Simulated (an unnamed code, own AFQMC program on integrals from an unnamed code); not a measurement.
**NbSiH₃ (singlet): AFQMC on the coupled-cluster ladder, def2-SVP**

How near does AFQMC come to the top of the ladder for NbSiH₃ (singlet)?

Program: unnamed code, Gaussian basis, and an in-house AFQMC program on its integrals; all values are calculated. Level of theory: def2-SVP, frozen cores. These are calculated values, not measurements.

Plan: PBE (unrestricted); r2SCAN (unrestricted); PBE0 (unrestricted); B3LYP (unrestricted); wB97M-V (unrestricted); B2PLYP (unrestricted); CCSD(T) on RHF; CCSDT(Q) on RHF; CCSD(T) on RHF; Phaseless AFQMC, CISD trial on RHF; Phaseless AFQMC, single-determinant trial on RHF; Free-projection AFQMC, CISD trial on RHF; UHF; CCSD(T) on UHF; Phaseless AFQMC, CISD trial on UHF; Phaseless AFQMC, single-determinant trial on UHF; Free-projection AFQMC, CISD trial on UHF.

1 further run of the same task is left out (it didn't finish).

## (1) What is computed

The geometry is a PBE0/def2-TZVP stationary point (not a proven minimum). No spin-orbit coupling is included. Elements past krypton take def2 core potentials.

5 atoms, charge 0, spin multiplicity 1.

Atoms are counted from 1 here; the program's logs count them from 0.

Bond lengths: Nb1–Si2 2.308 Å, Nb1–H4 1.866 Å, Si2–H3 1.505 Å, Si2–H4 1.679 Å, Si2–H5 1.505 Å. Angles: Si2–Nb1–H4 45.9°, Nb1–Si2–H3 128.2°, Nb1–Si2–H4 53.0°, Nb1–Si2–H5 128.2°, H3–Si2–H4 107.1°, H3–Si2–H5 102.4°, H4–Si2–H5 107.1°, Nb1–H4–Si2 81.0°.

## (2) PBE (unrestricted)

Input file in.yaml:

```yaml
crystal:
  periodic: [false, false, false]
  atoms:
    - {symbol: Nb, position_ang: [0.000229, 0.000000, 0.585940]}
    - {symbol: Si, position_ang: [-0.053026, 0.000000, -1.721062]}
    - {symbol: H, position_ang: [0.072734, 1.172846, -2.655088]}
    - {symbol: H, position_ang: [1.310941, 0.000000, -0.742448]}
    - {symbol: H, position_ang: [0.072734, -1.172846, -2.655088]}
basis:
  gaussian: {orbitals: def2-SVP}
magnetization: {spin_polarized: true, initial_magnetization: 0}
hamiltonian: {xc: {name: PBE}}
output: {orbitals: {seedname: orbitals}}
```

On the command line:

```console
> dft run in.yaml --threads 1 --pin off --events-out ev --progress --plain --max-ram 1843MiB
```

Output:

```text
Functional definition: PBE
  name "PBE"
  cite "Perdew, Burke & Ernzerhof, Phys. Rev. Lett. 77, 3865 (1996) doi:10.1103/PhysRevLett.77.3865"
  parent pbe
  parameter kappa = 0.804
  parameter beta = 0.06672455060314922
  exchange = pbe_x(kappa = kappa, mu = beta*pi^2/3)
  correlation = pbe_c(beta = beta)
647 factors; their error is unknown
mean field evaluation 1: about -9460.4341 eV, gradient 2.5e1 eV
mean field evaluation 2: about -9427.3849 eV, gradient 6.1e1 eV
mean field evaluation 4: about -9463.5163 eV, gradient 1.5e1 eV
mean field evaluation 8: about -9465.0351 eV, gradient 2.3e0 eV
mean field evaluation 16: about -9465.1064 eV, gradient 1.3e-1 eV
mean field evaluation 32: about -9465.8288 eV, gradient 1.2e-5 eV
mean field evaluation 64: about -9465.5680 eV, gradient 1.2e0 eV
mean field evaluation 96: about -9465.6860 eV, gradient 1.1e-5 eV
mean field evaluation 128: about -9465.7240 eV, gradient 1.5e-6 eV
mean field evaluation 160: about -9465.4627 eV, gradient 3.4e-4 eV
mean field -9465.82881843 eV, -347.8627929080 hartree, gradient 3.4e-6 eV, S^2 1.665811; 0 other end points of the search recorded, 0 dependent functions left out
reference -9465.82886087 eV, -347.8627944676 hartree; 15, 15 occupied and 49, 49 virtual orbitals, 647 factors
Total energy: -9465.82886087 eV, -347.8627944676 hartree
```

Wall time 25 s (1 thread of Arm Neoverse V2, shared host).

From the report: ⟨S²⟩ of the determinant 1.666 (pure singlet: 0.00). The determinant is far from a pure spin state, so its energy mixes those of several spin states (harmless only where they are near-degenerate, as at dissociation).

## (3) r2SCAN (unrestricted)

in.yaml, as its differences from that of step 2:

```diff
@@ -11,3 +11,2 @@
 magnetization: {spin_polarized: true, initial_magnetization: 0}
-hamiltonian: {xc: {name: PBE}}
-output: {orbitals: {seedname: orbitals}}
+hamiltonian: {xc: {name: r2SCAN}}
```

The command is unchanged.

Output (excerpt; [...] marks lines left out):

```text
Functional definition: r2SCAN
  name "r2SCAN"
  cite "Furness, Kaplan, Ning, Perdew & Sun, J. Phys. Chem. Lett. 11, 8208 (2020) doi:10.1021/acs.jpclett.0c02405"
  cite "Furness, Kaplan, Ning, Perdew & Sun, J. Phys. Chem. Lett. 11, 9248 (2020) doi:10.1021/acs.jpclett.0c03077"
  parent r2scan
[...]
647 factors; their error is unknown
[...]
mean field -9469.60600581 eV, -348.0016019841 hartree, gradient 6.9e-6 eV, S^2 1.783636; 24 other end points of the search recorded, 0 dependent functions left out
reference -9469.60602962 eV, -348.0016028589 hartree; 15, 15 occupied and 49, 49 virtual orbitals, 647 factors
Total energy: -9469.60602962 eV, -348.0016028589 hartree
```

Wall time 99 s (1 thread of Arm Neoverse V2, shared host).

From the report: ⟨S²⟩ of the determinant 1.784 (pure singlet: 0.00). The determinant is far from a pure spin state, so its energy mixes those of several spin states (harmless only where they are near-degenerate, as at dissociation).

## (4) PBE0 (unrestricted)

in.yaml, as its differences from that of step 3:

```diff
@@ -11,2 +11,3 @@
 magnetization: {spin_polarized: true, initial_magnetization: 0}
-hamiltonian: {xc: {name: r2SCAN}}
+hamiltonian: {xc: {name: PBE0}}
+output: {orbitals: {seedname: orbitals}}
```

The command is unchanged.

Output (excerpt; [...] marks lines left out):

```text
Functional definition: PBE0
  name "PBE0"
  cite "Adamo & Barone, J. Chem. Phys. 110, 6158 (1999) doi:10.1063/1.478522"
  cite "Perdew, Burke & Ernzerhof, Phys. Rev. Lett. 77, 3865 (1996) doi:10.1103/PhysRevLett.77.3865"
  parent pbe
[...]
651 factors; integrals over basis functions are off by at most 1.2e-3 eV
[...]
mean field -9465.82759162 eV, -347.8627478236 hartree, gradient 8.8e-6 eV, S^2 1.686855; 12 other end points of the search recorded, 0 dependent functions left out
reference -9465.82762324 eV, -347.8627489857 hartree; 15, 15 occupied and 49, 49 virtual orbitals, 651 factors
Total energy: -9465.82762324 eV, -347.8627489857 hartree
```

It took 25 s on 1 thread of Arm Neoverse V2, shared host.

From the report: ⟨S²⟩ of the determinant 1.687 (pure singlet: 0.00). The determinant is far from a pure spin state, so its energy mixes those of several spin states (harmless only where they are near-degenerate, as at dissociation).

## (5) B3LYP (unrestricted)

in.yaml, as its differences from that of step 4:

```diff
@@ -11,3 +11,2 @@
 magnetization: {spin_polarized: true, initial_magnetization: 0}
-hamiltonian: {xc: {name: PBE0}}
-output: {orbitals: {seedname: orbitals}}
+hamiltonian: {xc: {name: B3LYP}}
```

Same command.

Output (excerpt; [...] marks lines left out):

```text
Functional definition: B3LYP
  name "B3LYP"
  cite "Stephens, Devlin, Chabalowski & Frisch, J. Phys. Chem. 98, 11623 (1994) doi:10.1021/j100096a001"
  cite "Becke, Phys. Rev. A 38, 3098 (1988) doi:10.1103/PhysRevA.38.3098"
  cite "Lee, Yang & Parr, Phys. Rev. B 37, 785 (1988) doi:10.1103/PhysRevB.37.785"
  cite "Vosko, Wilk & Nusair, Can. J. Phys. 58, 1200 (1980) doi:10.1139/p80-159"
[...]
651 factors; integrals over basis functions are off by at most 1.2e-3 eV
[...]
mean field -9470.68484993 eV, -348.0412487740 hartree, gradient 4.5e-6 eV, S^2 1.614518; 17 other end points of the search recorded, 0 dependent functions left out
reference -9470.68507944 eV, -348.0412572085 hartree; 15, 15 occupied and 49, 49 virtual orbitals, 651 factors
Total energy: -9470.68507944 eV, -348.0412572085 hartree
```

It took 41 s on 1 thread of Arm Neoverse V2, shared host.

From the report: ⟨S²⟩ of the determinant 1.615 (pure singlet: 0.00). The determinant is far from a pure spin state, so its energy mixes those of several spin states (harmless only where they are near-degenerate, as at dissociation).

## (6) wB97M-V (unrestricted)

in.yaml, as its differences from that of step 5:

```diff
@@ -11,2 +11,3 @@
 magnetization: {spin_polarized: true, initial_magnetization: 0}
-hamiltonian: {xc: {name: B3LYP}}
+hamiltonian: {xc: {name: wB97M-V}}
+output: {orbitals: {seedname: orbitals}}
```

The command is unchanged.

Output (excerpt; [...] marks lines left out):

```text
Functional definition: wB97M-V
  name "wB97M-V"
  cite "Mardirossian & Head-Gordon, J. Chem. Phys. 144, 214110 (2016) doi:10.1063/1.4952647"
  cite "Becke, J. Chem. Phys. 107, 8554 (1997) doi:10.1063/1.475007"
  cite "Vydrov & Van Voorhis, J. Chem. Phys. 133, 244103 (2010) doi:10.1063/1.3521275"
  # Of w^i u^j: cxij and so on, Table III.
[...]
  gx(w, u) = 1 - cx + cx01*u + cx10*w
  gss(w, u) = css00 + css04*u^4 + css10*w + css20*w^2 + css43*w^4*u^3
  gos(w, u) = cos00 + cos10*w + (cos20 + cos21*u)*w^2 + (cos60 + cos61*u)*w^6
[...]
      + integral(e_c_pw_mod_opposite_spin*gos(b97_w_opposite, b97_u_opposite)) + vv10(b, c)
651 factors; integrals over basis functions are off by at most 1.2e-3 eV
217 factors; integrals over basis functions are off by at most 1.6e-5 eV
[...]
mean field -9465.98128080 eV, -347.8683957968 hartree, gradient 7.3e-6 eV, S^2 1.378916; 12 other end points of the search recorded, 0 dependent functions left out
reference -9465.98132900 eV, -347.8683975682 hartree; 15, 15 occupied and 49, 49 virtual orbitals, 651 factors
Total energy: -9465.98132900 eV, -347.8683975682 hartree
```

Wall time 1.9 min (1 thread of Arm Neoverse V2, shared host); peak memory 0.35 GiB.

From the report: ⟨S²⟩ of the determinant 1.379 (pure singlet: 0.00). The determinant is far from a pure spin state, so its energy mixes those of several spin states (harmless only where they are near-degenerate, as at dissociation).

## (7) B2PLYP (unrestricted)

in.yaml, as its differences from that of step 6:

```diff
@@ -11,3 +11,3 @@
 magnetization: {spin_polarized: true, initial_magnetization: 0}
-hamiltonian: {xc: {name: wB97M-V}}
-output: {orbitals: {seedname: orbitals}}
+hamiltonian: {xc: {name: B2PLYP}}
+correlation: {electrons: outside_noble_gas}
```

Launched as before.

Output (excerpt; [...] marks lines left out):

```text
Functional definition: B2PLYP
  name "B2PLYP"
  cite "Grimme, J. Chem. Phys. 124, 034108 (2006) doi:10.1063/1.2148954"
  cite "Becke, Phys. Rev. A 38, 3098 (1988) doi:10.1103/PhysRevA.38.3098"
  cite "Lee, Yang & Parr, Phys. Rev. B 37, 785 (1988) doi:10.1103/PhysRevB.37.785"
[...]
651 factors; integrals over basis functions are off by at most 1.2e-3 eV
[...]
mean field -9458.94294045 eV, -347.6097415599 hartree, gradient 3.1e-6 eV, S^2 1.676158; 14 other end points of the search recorded, 0 dependent functions left out
9 core orbitals not correlated: weight in the atoms' cores, before any rotation towards them, 0.999 or more for the frozen orbitals, at most 0.001 for the correlated occupied ones
reference -9458.94308478 eV, -347.6097468639 hartree; 6, 6 occupied and 49, 49 virtual orbitals, 651 factors
second order -7.06409352 eV of doubles, -0.00000000 eV of singles
Total energy: -9460.85039003 eV, -347.6798390390 hartree
```

Wall time 29 s (1 thread of Arm Neoverse V2, shared host).

From the report: ⟨S²⟩ of the determinant 1.676 (pure singlet: 0.00). The determinant is far from a pure spin state, so its energy mixes those of several spin states (harmless only where they are near-degenerate, as at dissociation).

## (8) CCSD(T) on RHF

in.yaml, as its differences from that of step 7:

```diff
@@ -10,4 +10,3 @@
   gaussian: {orbitals: def2-SVP}
-magnetization: {spin_polarized: true, initial_magnetization: 0}
-hamiltonian: {xc: {name: B2PLYP}}
-correlation: {electrons: outside_noble_gas}
+magnetization: {spin_polarized: false}
+correlation: {method: ccsd_t, electrons: outside_noble_gas, hamiltonian_folder: ham}
```

Launched as before.

Output (excerpt; [...] marks lines left out):

```text
Functional definition: HF
  name "HF"
  cite "Fock, Z. Phys. 61, 126 (1930) doi:10.1007/BF01340294"
  parent pbe
[...]
651 factors; integrals over basis functions are off by at most 1.2e-3 eV
[...]
mean field -9436.01221315 eV, -346.7670528743 hartree, gradient 8.6e-6 eV, S^2 0.000000; 19 other end points of the search recorded, 0 dependent functions left out; unrestricted orbitals would lower it
[...]
determinant -9436.01221315 eV, -346.7670528743 hartree, with singles and doubles -9442.86225581 eV, -347.0187872990 hartree
determinant -9435.60228941 eV, -346.7519884549 hartree, with singles and doubles -9442.32560086 eV, -346.9990655935 hartree
determinant -9435.40572631 eV, -346.7447648942 hartree, with singles and doubles -9442.07164579 eV, -346.9897329169 hartree
[...]
determinant -9432.97201097 eV, -346.6553275052 hartree, with singles and doubles -9440.41300371 eV, -346.9287789446 hartree
determinant -9436.01221315 eV, -346.7670528743 hartree, with singles and doubles -9442.91098024 eV, -347.0205778890 hartree
determinant -9435.60228941 eV, -346.7519884549 hartree, with singles and doubles -9442.36681043 eV, -347.0005800171 hartree
[...]
unrestricted determinant -9437.14067011 eV, -346.8085229028 hartree, S^2 1.7855
9 core orbitals not correlated: weight in the atoms' cores, before any rotation towards them, 0.998 or more for the frozen orbitals, at most 0.001 for the correlated occupied ones
reference -9436.01221315 eV, -346.7670528743 hartree; 6, 6 occupied and 49, 49 virtual orbitals, 651 factors
second order -5.78431163 eV of doubles, -0.00000000 eV of singles
cycle   1  -6.89876744 eV  change   -3.4e-7 eV  update   5.1e-6
perturbative correction -0.39435659 eV, -0.0144923375 hartree
Total energy: -9443.30533718 eV, -347.0350702390 hartree
```

It took 19 s on 1 thread of Arm Neoverse V2, shared host.

From the report: correlation -7.2931 eV; T1 0.079; largest double amplitude 0.13.

This run also writes the integrals to the folder ham.

## (9) CCSDT(Q) on RHF

in.yaml, as its differences from that of step 8:

```diff
@@ -11,2 +11,2 @@
 magnetization: {spin_polarized: false}
-correlation: {method: ccsd_t, electrons: outside_noble_gas, hamiltonian_folder: ham}
+correlation: {method: ccsdt_q, electrons: outside_noble_gas}
```

Same command.

Output (excerpt; [...] marks lines left out):

```text
Functional definition: HF
  name "HF"
  cite "Fock, Z. Phys. 61, 126 (1930) doi:10.1007/BF01340294"
  parent pbe
[...]
1116 factors; integrals over basis functions are off by at most 2.3e-7 eV
[...]
mean field -9436.01224498 eV, -346.7670540440 hartree, gradient 8.5e-6 eV, S^2 0.000000; 19 other end points of the search recorded, 0 dependent functions left out; unrestricted orbitals would lower it
determinant -9436.01224498 eV, -346.7670540440 hartree, with singles and doubles -9442.86227132 eV, -347.0187878692 hartree
determinant -9435.60231539 eV, -346.7519894095 hartree, with singles and doubles -9442.32561824 eV, -346.9990662323 hartree
determinant -9435.40575444 eV, -346.7447659280 hartree, with singles and doubles -9442.07166613 eV, -346.9897336643 hartree
determinant -9434.95769763 eV, -346.7283001441 hartree, with singles and doubles -9441.65074943 eV, -346.9742652609 hartree
[...]
determinant -9432.97204148 eV, -346.6553286263 hartree, with singles and doubles -9440.41302456 eV, -346.9287797110 hartree
determinant -9436.01224498 eV, -346.7670540440 hartree, with singles and doubles -9442.91099726 eV, -347.0205785142 hartree
determinant -9435.60231539 eV, -346.7519894095 hartree, with singles and doubles -9442.36682680 eV, -347.0005806186 hartree
[...]
unrestricted determinant -9437.14070271 eV, -346.8085241009 hartree, S^2 1.7855
9 core orbitals not correlated: weight in the atoms' cores, before any rotation towards them, 0.998 or more for the frozen orbitals, at most 0.001 for the correlated occupied ones
reference -9436.01224498 eV, -346.7670540440 hartree; 6, 6 occupied and 49, 49 virtual orbitals, 1116 factors
second order -5.78432980 eV of doubles, -0.00000000 eV of singles
cycle   1  -6.32451709 eV  change   -5.4e-1 eV  update   1.3e-1
[...]
cycle  51  -7.38647301 eV  change   -3.2e-7 eV  update   5.5e-7
perturbative correction -0.07209260 eV, -0.0026493541 hartree
Total energy: -9443.47081058 eV, -347.0411512743 hartree
```

Wall time 67 s (1 thread of Arm Neoverse V2, shared host); peak memory 0.48 GiB.

From the report: correlation -7.4586 eV; T1 0.097; largest double amplitude 0.22.

## (10) CCSD(T) on RHF

in.yaml, as its differences from that of step 9:

```diff
@@ -9,4 +9,4 @@
 basis:
-  gaussian: {orbitals: def2-SVP}
+  gaussian: {orbitals: def2-TZVPP}
 magnetization: {spin_polarized: false}
-correlation: {method: ccsdt_q, electrons: outside_noble_gas}
+correlation: {method: ccsd_t, electrons: outside_noble_gas}
```

Same command.

Output (excerpt; [...] marks lines left out):

```text
Functional definition: HF
  name "HF"
  cite "Fock, Z. Phys. 61, 126 (1930) doi:10.1007/BF01340294"
  parent pbe
[...]
843 factors; integrals over basis functions are off by at most 1.4e-3 eV
[...]
mean field -9439.26413082 eV, -346.8865586447 hartree, gradient 1.8e-6 eV, S^2 0.000000; 20 other end points of the search recorded, 0 dependent functions left out; unrestricted orbitals would lower it
[...]
determinant -9439.26413082 eV, -346.8865586447 hartree, with singles and doubles -9447.70537354 eV, -347.1967685928 hartree
determinant -9438.87522825 eV, -346.8722667389 hartree, with singles and doubles -9447.12020890 eV, -347.1752641889 hartree
determinant -9438.69098034 eV, -346.8654957529 hartree, with singles and doubles -9446.89762168 eV, -347.1670842595 hartree
determinant -9438.24194300 eV, -346.8489939349 hartree, with singles and doubles -9446.56317948 eV, -347.1547937354 hartree
determinant -9436.57725683 eV, -346.7878178467 hartree, with singles and doubles -9444.81660460 eV, -347.0906082923 hartree
determinant -9436.29538500 eV, -346.7774592479 hartree, with singles and doubles -9445.19001042 eV, -347.1043307031 hartree
unrestricted determinant -9440.45725958 eV, -346.9304053179 hartree, S^2 1.8043
9 core orbitals not correlated: weight in the atoms' cores, before any rotation towards them, 0.998 or more for the frozen orbitals, at most 0.001 for the correlated occupied ones
reference -9439.26413082 eV, -346.8865586447 hartree; 6, 6 occupied and 125, 125 virtual orbitals, 843 factors
second order -7.35896840 eV of doubles, -0.00000000 eV of singles
cycle   1  -8.22019650 eV  change   -4.9e-1 eV  update   3.3e-2
[...]
cycle  22  -8.27612476 eV  change   -5.9e-6 eV  update   1.1e-5
perturbative correction -0.55555724 eV, -0.0204163521 hartree
Total energy: -9448.09581282 eV, -347.2111169720 hartree
```

Wall time 54 s (1 thread of Arm Neoverse V2, shared host); peak memory 0.55 GiB.

From the report: correlation -8.8317 eV; T1 0.068; largest double amplitude 0.11.

## (11) Phaseless AFQMC, CISD trial on RHF

It reads the integrals that the CCSD(T) run on this determinant wrote.

On the command line:

```console
> afqmc ham --method phaseless --trial cisd --walkers 60 --populations 1 --least-time 40 --time-step 0.005 --steps-per-block 50 --equilibration-blocks 40 --max-blocks 300 --target-error 0.00042 --factor-cut 1e-05 --seed 200 --release-times 0.24,0.6,1.2,2,3,4.2 --release-step 0.04 --release-every 4 --taylor-order 6
```

Output:

```text
orbitals 55  electrons 6 6  factors 472 of 651
reference energy -346.76705287 Eh
CCSD correlation -0.25352474 Eh in 27 cycles, weight of the determinant in the CISD state 0.7063
energy of the start -347.020578 Eh
 block  time / (1/Eh)  mean weight  energy / Eh
     1     0.250  1.0021  -347.015705
     2     0.500  1.0009  -347.016295
     3     0.750  1.0012  -347.019364
     4     1.000  0.9998  -347.021698
     5     1.250  1.0002  -347.025061
     6     1.500  1.0001  -347.022536
     7     1.750  1.0015  -347.026304
     8     2.000  1.0010  -347.025483
     9     2.250  1.0011  -347.025546
    10     2.500  1.0014  -347.031714
    17     4.250  1.0010  -347.039360
    25     6.250  1.0000  -347.036921
    33     8.250  0.9974  -347.039429
    41    10.250  1.0013  -347.034266
    49    12.250  0.9989  -347.037306
    57    14.250  0.9995  -347.038670
    65    16.250  1.0019  -347.035633
    73    18.250  1.0003  -347.042090
    81    20.250  1.0012  -347.035850
    89    22.250  1.0029  -347.039966
    97    24.250  1.0033  -347.038101
   105    26.250  0.9975  -347.051499
   113    28.250  1.0004  -347.026256
   121    30.250  1.0011  -347.026349
   129    32.250  1.0006  -347.035980
   137    34.250  1.0013  -347.042047
   145    36.250  0.9982  -347.047223
   153    38.250  0.9987  -347.050245
   161    40.250  1.0015  -347.030848
   169    42.250  1.0010  -347.060424
   177    44.250  1.0010  -347.027189
   185    46.250  0.9999  -347.038393
   193    48.250  0.9996  -347.035842
   201    50.250  0.9999  -347.054282
   209    52.250  1.0020  -347.052338
   217    54.250  1.0024  -347.056682
   225    56.250  1.0018  -347.031076
   233    58.250  0.9990  -347.032631
   241    60.250  0.9991  -347.038940
   249    62.250  1.0018  -347.029267
   257    64.250  0.9990  -347.064244
   265    66.250  0.9979  -347.026333
   273    68.250  0.9983  -347.037168
   281    70.250  1.0012  -347.031481
   289    72.250  1.0017  -347.028964
   297    74.250  1.0001  -347.048847
   305    76.250  0.9998  -347.035618
   313    78.250  0.9969  -347.025781
   321    80.250  0.9996  -347.036740
   329    82.250  1.0013  -347.040375
   337    84.250  1.0027  -347.028819
blocks merged  error / Eh  count
     1  0.000548  300
     2  0.000690  150
     4  0.000797  75
     8  0.000878  37
    16  0.001013  18
    32  0.001002  9
released: time / (1/Eh)  energy / Eh  error  mean overlap
  0.24  -347.037921  0.001105  0.9963
  0.60  -347.039312  0.001185  0.9690
  1.20  -347.041723  0.001583  0.9704
  2.00  -347.039660  0.002962  1.0015
  3.00  -347.037772  0.003987  0.9966
  4.20  -347.046536  0.005991  0.8867
energy -347.038818 +/- 0.001013 Eh
```

Energy -9443.4073 ± 0.0276 eV. Caveats: constraint bias not in the error; error above the target.

[end of part 1 of 2]
